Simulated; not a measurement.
# SrCd: energies, forces and stress near the listed structure, part 2 of 2

A set of self-consistent runs on SrCd under moves of single atoms, random distortions, distortions that keep the symmetry, to map its energy surface near the listed cell.

DFT PBE, scalar-relativistic, plane waves, PAW.

### 8 A distortion that keeps the symmetry

The change: strain xx, yy, zz, yz, xz, xy = -0.3, -0.3, -0.3, +0.0, +0.0, +0.0 %.

File input.yaml:

```yaml
crystal:
  lattice:
    - [3.99003028, 0.0, 0.0]
    - [0.0, 3.99003028, 0.0]
    - [0.0, 0.0, 3.99003028]
  atoms:
    - { symbol: Sr, position: [0.5, 0.5, 0.5] }
    - { symbol: Cd, position: [0.0, 0.0, 0.0] }
basis:
  ecutwfc: 420
kpoints:
  mp_grid: { grid: [10, 10, 10] }
hamiltonian:
  xc: pbe
scf:
  occupations: { method: gaussian, width: 0.1 }
output:
  forces: true
  stress: true
  eigenvalues: true
  populations: true
```

Launch:

```bash
$ dft run input.yaml --threads 1 --pin off --max-ram 1331MiB --backend cpu --events-out ev --progress --plain --runs-dir out
```

Log:

```text
Warning: RAYON_NUM_THREADS=1 ignored (pool sized by the plan → 1); use --threads N
Engine: dft, x86_64-unknown-linux-gnu
Pseudopotentials: kind: paw
Pseudopotential: Sr, paw, valence charge 10, recommended cutoff 420 eV (normal), Sr.paw
Pseudopotential: Cd, paw, valence charge 20, recommended cutoff 420 eV (normal), Cd.paw
Functional definition: PBE
  parameter kappa = 0.804
  parameter beta = 0.06672455060314922
  exchange = pbe_x(kappa = kappa, mu = beta*pi^2/3)
  correlation = pbe_c(beta = beta)
Crystal: 2 atoms, lattice volume = 63.523 Å³
Basis set: ecut = 420 eV, 1237 PW (Γ), exchange–correlation on 54×54×54 points (8 copies of the dense FFT grid, shifted against one another)
Bands: 19, of which v1, the nominal top of the filled ones, is band 15 counted from 1 (14 counted from 0)
Symmetry: 48 space group operations
Space group: Pm-3m (ITA 221), of the structure as read, at distance tolerance 4.0e-5 Å
k-points: 56 of 1000
Non-local potential: Sr, projectors of the file, l = 0: 3, l = 1: 2, l = 2: 2
Non-local potential: Cd, projectors of the file, l = 0: 3, l = 1: 2, l = 2: 2, l = 3: 1
PAW form: soft (Blöchl's): semilocal exchange-correlation on the pseudo side does not see the compensation charge
PAW one-centre angular grid: Sr, 110 points (default); XC on 64 Gauss nodes
PAW one-centre angular grid: Cd, 590 points (default); XC on 64 Gauss nodes
Initial density: superposition of atomic densities (neutral atoms: chi_scale 0, normalization atom), corrected by the library's trained network
Initial wavefunctions: pseudopotential atomic-orbital guess
Functional: x = pbe(κ = 0.804, μ = 0.2195149727645171), c = pbe(β = 0.06672455060314922)
SCF iter   1: F=—  HF=-11799.330745 eV  |F-HF|=—  |Δ(HF+E_count)|=         —  Δρ=5.93e-4  dr2=1.65e-4  ethr=1.77e-3  ⟨swp⟩=6.1  Hψ=5573  notcnv=0
preconditioner: auto → Kerker (q_TF=auto, 2.408 Å⁻¹)  [metal: Δε(μ)=0.009 eV  Ē_g=12.546 eV  σ=0.100 eV  W_gap=0.05  n_scr=18 (ndim 8)  ℏωp=20.8 eV  f_vac=0.000  D(μ)=1.29/eV (n_scr^D=6)]
SCF iter   2: F=—  HF=-11799.332901 eV  |F-HF|=—  |Δ(HF+E_count)|=   2.16e-3  Δρ=3.42e-4  dr2=5.23e-5  ethr=5.49e-7  ⟨swp⟩=3.4  Hψ=2922  notcnv=0
SCF iter   3: F=—  HF=-11799.332966 eV  |F-HF|=—  |Δ(HF+E_count)|=   6.54e-5  Δρ=1.60e-4  dr2=1.43e-5  ethr=1.74e-7  ⟨swp⟩=2.1  Hψ=1459  notcnv=0
SCF iter   4: F=—  HF=-11799.332975 eV  |F-HF|=—  |Δ(HF+E_count)|=   9.05e-6  Δρ=4.65e-5  dr2=2.22e-6  ethr=4.77e-8  ⟨swp⟩=2.0  Hψ=1171  notcnv=0
SCF iter   5: F=—  HF=-11799.332975 eV  |F-HF|=—  |Δ(HF+E_count)|=   1.55e-7  Δρ=3.72e-5  dr2=1.15e-6  ethr=7.41e-9  ⟨swp⟩=2.0  Hψ=1323  notcnv=0
SCF iter   6: F=—  HF=-11799.332975 eV  |F-HF|=—  |Δ(HF+E_count)|=   2.52e-7  Δρ=1.07e-5  dr2=1.83e-7  ethr=3.85e-9  ⟨swp⟩=2.0  Hψ=1427  notcnv=0
SCF iter   7: F=-11799.332975 eV  HF=-11799.332975 eV  |F-HF|=1.06e-8  |Δ(HF+E_count)|=   7.10e-8  Δρ=3.63e-6  dr2=1.48e-8  ethr=3.33e-10  ⟨swp⟩=6.4  Hψ=4356  notcnv=0
SCF 1 converged in 7 iterations: F = -11799.332975 eV  dr2 = 1.48e-8
SCF converged after 7 iterations
Free energy (F): -11799.332975 eV
Harris-Foulkes:  -11799.332975 eV  (|F-HF|=1.06e-8)
Internal energy: -11799.326524 eV  (E = F + TS)
E sigma→0 (E₀):  -11799.329750 eV
Entropy (-TS):   -0.006451 eV (-3.225 meV/atom)
Fermi energy:    9.342982 eV
--- Per-component energies (eV) ---
  E_band       = -579.904742
  E_kinetic    = 749.695058
  E_local      = -4433.798202  (includes V_loc(G=0)·N_el)
  E_nonlocal   = 233.343998
  E_hartree    = 1916.298532
  E_xc         = -350.198881
  E_vxc        = -383.853240  (∫ρ·V_xc dr)
  E_paw        = -6775.959487  (= ΣΔE_a)
  E_vpaw       = -577.883415  (= ΣTr[D̂ρ^β])
  E_aug_tail   = 0.000013  (compensation charges beyond the density's cutoff)
  E_ewald      = -3138.707556
  E_smearing   = -0.006451  (= −TS)
  E_closure    = -0.000000  (closes the sum)
  Σ components = -11799.332975   (vs F -11799.332975, Δ=0.00e0)
--- Forces (eV/Å), atoms counted from 1 ---
  atom   1  Sr     0.00000000    -0.00000000    -0.00000000
  atom   2  Cd     0.00000000    -0.00000000     0.00000000
  max |Σ_I F_I| component: 1.33e-29 eV/Å
--- Stress (GPa, compression-positive) ---
        1.708723      -0.000000       0.000000
       -0.000000       1.708723       0.000000
        0.000000       0.000000       1.708723
  P = ⅓ Tr σ = 1.7087 GPa (17.087 kbar)
--- Band table (eV; the first three rows and the last of 56) ---
  k-point 0: bands = ["-93.3473", "-54.3878", "-54.3878", "-54.3878", "-26.3934", "-8.3386", "-8.3386", "-8.3386", "0.6793", "0.6793", "0.8344", "0.8344", "0.8344", "3.5122", "10.6931", "10.6931", "13.3840", "13.3840", "13.3840"]
  k-point 1: bands = ["-93.3473", "-54.3879", "-54.3878", "-54.3878", "-26.3922", "-8.3622", "-8.3369", "-8.3369", "0.6819", "0.6962", "0.8313", "0.8313", "0.8356", "3.6307", "10.5093", "10.7249", "13.0345", "13.0345", "13.1271"]
  k-point 2: bands = ["-93.3473", "-54.3880", "-54.3878", "-54.3878", "-26.3890", "-8.4230", "-8.3325", "-8.3325", "0.6890", "0.7405", "0.8233", "0.8233", "0.8386", "3.9777", "9.7922", "10.8128", "12.4802", "12.4802", "13.1386"]
  k-point 55: bands = ["-93.3472", "-54.3882", "-54.3882", "-54.3882", "-26.3567", "-8.5112", "-8.5112", "-8.5112", "0.7537", "0.7537", "0.7537", "0.9693", "0.9693", "8.5493", "8.5493", "8.5493", "8.6255", "14.0049", "14.0049"]
--- Löwdin populations: 2 sites ---
  site symbol       q [e]
     0     Sr      9.2805
     1     Cd     19.6601
  spilling = 0.035315 (of n_electrons = 30.000000)
```

Run time: 8.2 s. Hardware: 1 thread of an x86-64 CPU, shared host; peak memory 0.36 GiB.

Per atom:

| atom | Löwdin electrons |
| --- | --- |
| Sr1 | 9.28 |
| Cd2 | 19.66 |

The Löwdin counts miss 1.06 of the 30 electrons, which the atomic orbitals do not span, so they are no charges.

### 9 A change within the space group

The change: strain xx, yy, zz, yz, xz, xy = -1.4, -1.4, -1.4, +0.0, +0.0, +0.0 %.

input.yaml, as its differences from that of step 8:

```diff
@@ -2,5 +2,5 @@
   lattice:
-    - [3.99003028, 0.0, 0.0]
-    - [0.0, 3.99003028, 0.0]
-    - [0.0, 0.0, 3.99003028]
+    - [3.9477586, 0.0, 0.0]
+    - [0.0, 3.9477586, 0.0]
+    - [0.0, 0.0, 3.9477586]
   atoms:
@@ -20,2 +20 @@
   eigenvalues: true
-  populations: true
```

Launch:

```bash
$ dft run input.yaml --threads 1 --pin off --max-ram 1331MiB --backend cpu --events-out ev --progress --plain --runs-dir out
```

Log, shortened:

```text
Warning: RAYON_NUM_THREADS=1 ignored (pool sized by the plan → 1); use --threads N
[...]
[... 4 set-up lines as earlier in the session ...]
[...]
Crystal: 2 atoms, lattice volume = 61.525 Å³
Basis set: ecut = 420 eV, 1213 PW (Γ), exchange–correlation on 54×54×54 points (8 copies of the dense FFT grid, shifted against one another)
Bands: 19, of which v1, the nominal top of the filled ones, is band 15 counted from 1 (14 counted from 0)
[... 1 set-up line as earlier in the session ...]
Space group: Pm-3m (ITA 221), of the structure as read, at distance tolerance 3.9e-5 Å
k-points: 56 of 1000
[...]
SCF iter   1: F=—  HF=-11799.303043 eV  |F-HF|=—  |Δ(HF+E_count)|=         —  Δρ=5.81e-4  dr2=1.53e-4  ethr=1.77e-3  ⟨swp⟩=6.1  Hψ=5561  notcnv=0
[...]
SCF iter   7: F=-11799.305300 eV  HF=-11799.305300 eV  |F-HF|=1.30e-8  |Δ(HF+E_count)|=   8.87e-8  Δρ=3.77e-6  dr2=1.76e-8  ethr=3.33e-10  ⟨swp⟩=6.3  Hψ=4630  notcnv=0
[...]
SCF converged after 7 iterations
Free energy (F): -11799.305300 eV
[...]
E sigma→0 (E₀):  -11799.302140 eV
Entropy (-TS):   -0.006322 eV (-3.161 meV/atom)
Fermi energy:    9.717335 eV
[...]
--- Forces (eV/Å), atoms counted from 1 ---
  atom   1  Sr    -0.00000000     0.00000000     0.00000000
  atom   2  Cd     0.00000000     0.00000000    -0.00000000
[...]
--- Stress (GPa, compression-positive) ---
        2.757356      -0.000000       0.000000
       -0.000000       2.757356       0.000000
        0.000000       0.000000       2.757356
  P = ⅓ Tr σ = 2.7574 GPa (27.574 kbar)
--- Band table (eV; the first three rows and the last of 56) ---
  k-point 0: bands = ["-92.9982", "-54.0383", "-54.0383", "-54.0383", "-25.9434", "-7.8882", "-7.8882", "-7.8882", "1.0117", "1.0117", "1.1832", "1.1832", "1.1832", "3.7905", "11.0691", "11.0691", "13.8753", "13.8753", "13.8753"]
[...]
```

Wall time 6.7 s (1 thread of an x86-64 CPU, shared host); peak memory 0.37 GiB.

### 10 Results

What follows sums up all 2 parts.

```
step                                  case  energy (meV/atom)  pressure (GPa)  largest force (eV/Å)  gap on the mesh (eV)
   2       a change within the space group               +0.0            -0.4                  0.00                  0.00
   4    a random distortion, cell strained              +86.6             5.1                  0.53                  0.00
   5               a single atom displaced               +7.8             1.4                  0.09                  0.00
   6       a change within the space group               -0.3             0.3                  0.00                  0.00
   8  a distortion that keeps the symmetry               +9.8             1.7                  0.00                  0.00
   9       a change within the space group              +23.6             2.8                  0.00                  0.00
```

Energies are counted from step 2, with the smearing taken to zero. A gap of 0.00 means none on the mesh at this level.

What this shows: Among the distorted cells of the listed formula and level the largest force, 0.53 eV/Å, comes in step 4, shared by 2 atoms. The pressure is 5.1 GPa in the smallest cell and -0.4 GPa in the largest; between them shape and moved atoms count too. The distorted cells of the listed formula and level show no gap on the mesh.
